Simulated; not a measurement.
## Molecular dynamics of Os$_{4}$F$_{23}$, charge +1

The input (input.yaml):

```yaml
crystal:
  lattice:
    - [8.634665, 0.0, 0.0]
    - [0.0, 5.019935, 0.0]
    - [0.0, 0.0, 9.468815]
  atoms:
    - { symbol: Os, position: [0.5, 0.3378521, 0.1263804] }
    - { symbol: Os, position: [0.0, 0.8368148, 0.3733469] }
    - { symbol: Os, position: [0.0, 0.1631852, 0.8733469] }
    - { symbol: Os, position: [0.5, 0.6621479, 0.6263804] }
    - { symbol: F, position: [0.8462639, 0.0098226, 0.9897439] }
    - { symbol: F, position: [0.6535948, 0.5025933, 0.5126169] }
    - { symbol: F, position: [0.3464052, 0.4974067, 0.0126169] }
    - { symbol: F, position: [0.5, 0.3519381, 0.7420118] }
    - { symbol: F, position: [0.0, 0.8581368, 0.7543773] }
    - { symbol: F, position: [0.0, 0.1418632, 0.2543773] }
    - { symbol: F, position: [0.5, 0.6480619, 0.2420118] }
    - { symbol: F, position: [0.3464201, 0.8207746, 0.7404807] }
    - { symbol: F, position: [0.1536706, 0.3157971, 0.7570853] }
    - { symbol: F, position: [0.8463294, 0.6842029, 0.2570853] }
    - { symbol: F, position: [0.6535799, 0.1792254, 0.2404807] }
    - { symbol: F, position: [0.1536706, 0.6842029, 0.2570853] }
    - { symbol: F, position: [0.3464201, 0.1792254, 0.2404807] }
    - { symbol: F, position: [0.6535799, 0.8207746, 0.7404807] }
    - { symbol: F, position: [0.8463294, 0.3157971, 0.7570853] }
    - { symbol: F, position: [0.5, 0.9720389, 0.5111844] }
    - { symbol: F, position: [0.0, 0.4662609, 0.9931679] }
    - { symbol: F, position: [0.0, 0.5337391, 0.4931679] }
    - { symbol: F, position: [0.5, 0.0279611, 0.0111843] }
    - { symbol: F, position: [0.3464052, 0.5025933, 0.5126169] }
    - { symbol: F, position: [0.1537361, 0.0098226, 0.9897439] }
    - { symbol: F, position: [0.8462639, 0.9901774, 0.4897439] }
    - { symbol: F, position: [0.6535948, 0.4974067, 0.0126169] }
total_charge: 1
basis:
  ecutwfc: 420.0
kpoints:
  mp_grid: { grid: [1, 2, 1] }
hamiltonian:
  xc: lda
scf:
  occupations: { method: fermi_dirac, width: 0.05 }
  lower_state_search: "off"
md:
  timestep: 2
  n_steps: 150
  ensemble: nve
  temperature: 1800.0
  initial_velocities: maxwell_boltzmann
  seed: 366796
```

Command:

```bash
$ dft run input.yaml --threads 1 --pin off --max-ram 3072MiB --backend cpu --events-out ev --progress --plain --runs-dir out
```

It starts from an unrelaxed structure (largest force component 2.61 eV/Å).

Output, in part (step lines):

```
md step     0: t =     0.00 fs  T =  1800.0 K  F+E_penalty+E_count = -62708.31904643 eV  E_kin = 6.049368 eV  conserved = -62702.26967848 eV  (30 SCF iters)
md step     1: t =     2.00 fs  T =  1723.9 K  F+E_penalty+E_count = -62708.05964857 eV  E_kin = 5.793685 eV  conserved = -62702.26596319 eV  (28 SCF iters)
md step     2: t =     4.00 fs  T =  1644.2 K  F+E_penalty+E_count = -62707.79159066 eV  E_kin = 5.525896 eV  conserved = -62702.26569502 eV  (28 SCF iters)
md step     3: t =     6.00 fs  T =  1563.5 K  F+E_penalty+E_count = -62707.52191664 eV  E_kin = 5.254627 eV  conserved = -62702.26728950 eV  (28 SCF iters)
md step     4: t =     8.00 fs  T =  1477.3 K  F+E_penalty+E_count = -62707.23329654 eV  E_kin = 4.964991 eV  conserved = -62702.26830592 eV  (28 SCF iters)
md step     5: t =    10.00 fs  T =  1384.4 K  F+E_penalty+E_count = -62706.91920346 eV  E_kin = 4.652508 eV  conserved = -62702.26669576 eV  (19 SCF iters)
md step     6: t =    12.00 fs  T =  1294.2 K  F+E_penalty+E_count = -62706.61201229 eV  E_kin = 4.349475 eV  conserved = -62702.26253753 eV  (19 SCF iters)
md step     7: t =    14.00 fs  T =  1226.2 K  F+E_penalty+E_count = -62706.37958186 eV  E_kin = 4.121011 eV  conserved = -62702.25857068 eV  (15 SCF iters)
[... lines left out ...]
md step   150: t =   300.00 fs  T =  1362.7 K  F+E_penalty+E_count = -62706.84925466 eV  E_kin = 4.579658 eV  conserved = -62702.26959682 eV  (31 SCF iters)
```

The steps, from the saved trajectory:

```csv
time (fs),T (K),potential energy less start (eV),conserved less start (meV/atom)
0.0,1800,0.000,0.00
10.0,1384,1.400,0.11
20.0,1259,1.823,0.12
30.0,1290,1.710,-0.17
40.0,851,3.206,0.60
50.0,1273,1.772,0.05
60.0,1434,1.224,-0.21
70.0,1271,1.784,0.27
80.0,1477,1.074,-0.36
90.0,826,3.288,0.61
100.0,1122,2.281,0.09
110.0,1248,1.847,-0.32
120.0,1096,2.371,0.16
130.0,1368,1.446,-0.29
140.0,772,3.476,0.73
150.0,1316,1.621,-0.26
160.0,1241,1.885,0.24
170.0,1374,1.432,0.01
180.0,1385,1.394,-0.07
190.0,966,2.820,0.63
200.0,1423,1.257,-0.34
210.0,984,2.752,0.40
220.0,1328,1.572,-0.52
230.0,1114,2.313,0.23
240.0,1037,2.577,0.49
250.0,1541,0.856,-0.51
260.0,1052,2.525,0.42
270.0,1344,1.523,-0.35
280.0,1117,2.305,0.34
290.0,1246,1.861,0.02
300.0,1363,1.470,0.00
```

All steps were run. The conserved energy stayed within 0.74 meV per atom of its start (net change 0.003 meV per atom), so the integration is sound. A run of 0.3 ps of so small a system gives no equilibrium averages. Limits of this set-up: coarse k mesh, charged cell in a uniform background, uncorrected.

Mean squared displacements from the first frame to the last, about the centre of mass: Os 0.13 Å², F 1.40 Å².

Last frame:

```xyz
27
Lattice="8.6347 0.0000 0.0000 0.0000 5.0199 0.0000 0.0000 0.0000 9.4688" Properties=species:S:1:pos:R:3
Os 4.092 1.562 1.311
Os -0.172 4.579 3.438
Os -0.099 0.478 8.252
Os 4.673 3.392 5.894
F 7.537 -0.680 9.282
F 6.179 2.573 5.434
F 3.116 2.185 -0.168
F 3.505 2.088 5.473
F 0.039 4.455 6.846
F 0.017 0.652 2.138
F 2.862 2.292 2.537
F 3.287 4.511 6.236
F 1.419 1.277 7.379
F 6.790 4.417 3.799
F 5.037 1.369 2.846
F 0.261 3.293 2.037
F 3.262 -0.023 1.673
F 5.108 2.673 7.422
F 7.366 1.200 7.206
F 5.490 4.948 6.275
F -0.267 1.822 9.445
F 0.999 3.709 4.400
F 5.184 0.598 0.216
F 4.349 3.602 4.085
F 1.266 -0.176 9.219
F 8.508 5.905 4.651
F 5.113 2.864 0.943
```

The run took 12 min on 1 thread of AMD EPYC 9R14 (Zen 4), on a shared host, peak memory 0.76 GiB.
